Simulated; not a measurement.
# Nd in [Xe] 4f4 6s2: an all-electron calculation

Aim: the levels, the sizes of the orbitals and the parts of the energy of neutral neodymium.

Program: a radial shooting solver on a logarithmic mesh, Libxc functionals. Level of theory: scalar-relativistic Kohn-Sham, OLYP, spin-polarised, spherical densities, finite nucleus; open shells are filled with parallel spins first. These are calculated values, not measurements, unless marked.

## Step 1: The atom as given

```
element            : neodymium (Z = 60)
charge             : 0
electrons          : 60
configuration      : [Xe] 4f4 6s2
nuclear rms radius : 4.9123 fm
```

The outer shells:

Nd
```
[Xe] core
4f [↑ ][↑ ][↑ ][↑ ][  ][  ][  ]
6s [↑↓]
```

## Step 2: The calculation

The run's settings:

```text
Z 60
configuration [Xe] 4f4 6s2 5d0 6p0
relativity scalar-relativistic
functional optx,lyp
spin polarised
nucleus finite rms 4.9123 fm
c 137.035999084
```

Q: Predict the outcome of this run.

The runs gave:

```
                        quantity                     value
                    total energy        -9627.1200 hartree
exchange-correlation share of it                    2.35 %
                            −T/E                    1.0642
          highest occupied level          4f up, -2.819 eV
    most extended occupied level  6s down, <r> = 4.61 bohr
 radius at density 0.001 e/bohr³                 5.35 bohr
    maxima of the radial density                         4
         ionisation energy, NIST           5.525 (exp.) eV
```

What this shows: 6 principal shells are occupied and 4 maxima appear in the radial density; where shells overlap, one shows as a shoulder or not at all. −T/E is 1.064: with relativity the kinetic term as defined here no longer equals −E. Minus the highest eigenvalue, 2.819 eV, is 51 % of the tabulated ionisation energy (5.525 eV); the potential of a semilocal functional falls off too fast, so its top eigenvalue is too shallow. Open shells are spherical and high-spin; term and fine-structure splittings are not resolved. Spin-orbit splitting is averaged out at the scalar-relativistic level.

**Sources of the measured values.**

NIST reports: ionisation energy of Nd 5.525 ± 0.0006 eV.

The run behind this needed 0.29 s of wall time on one thread (processor not recorded).
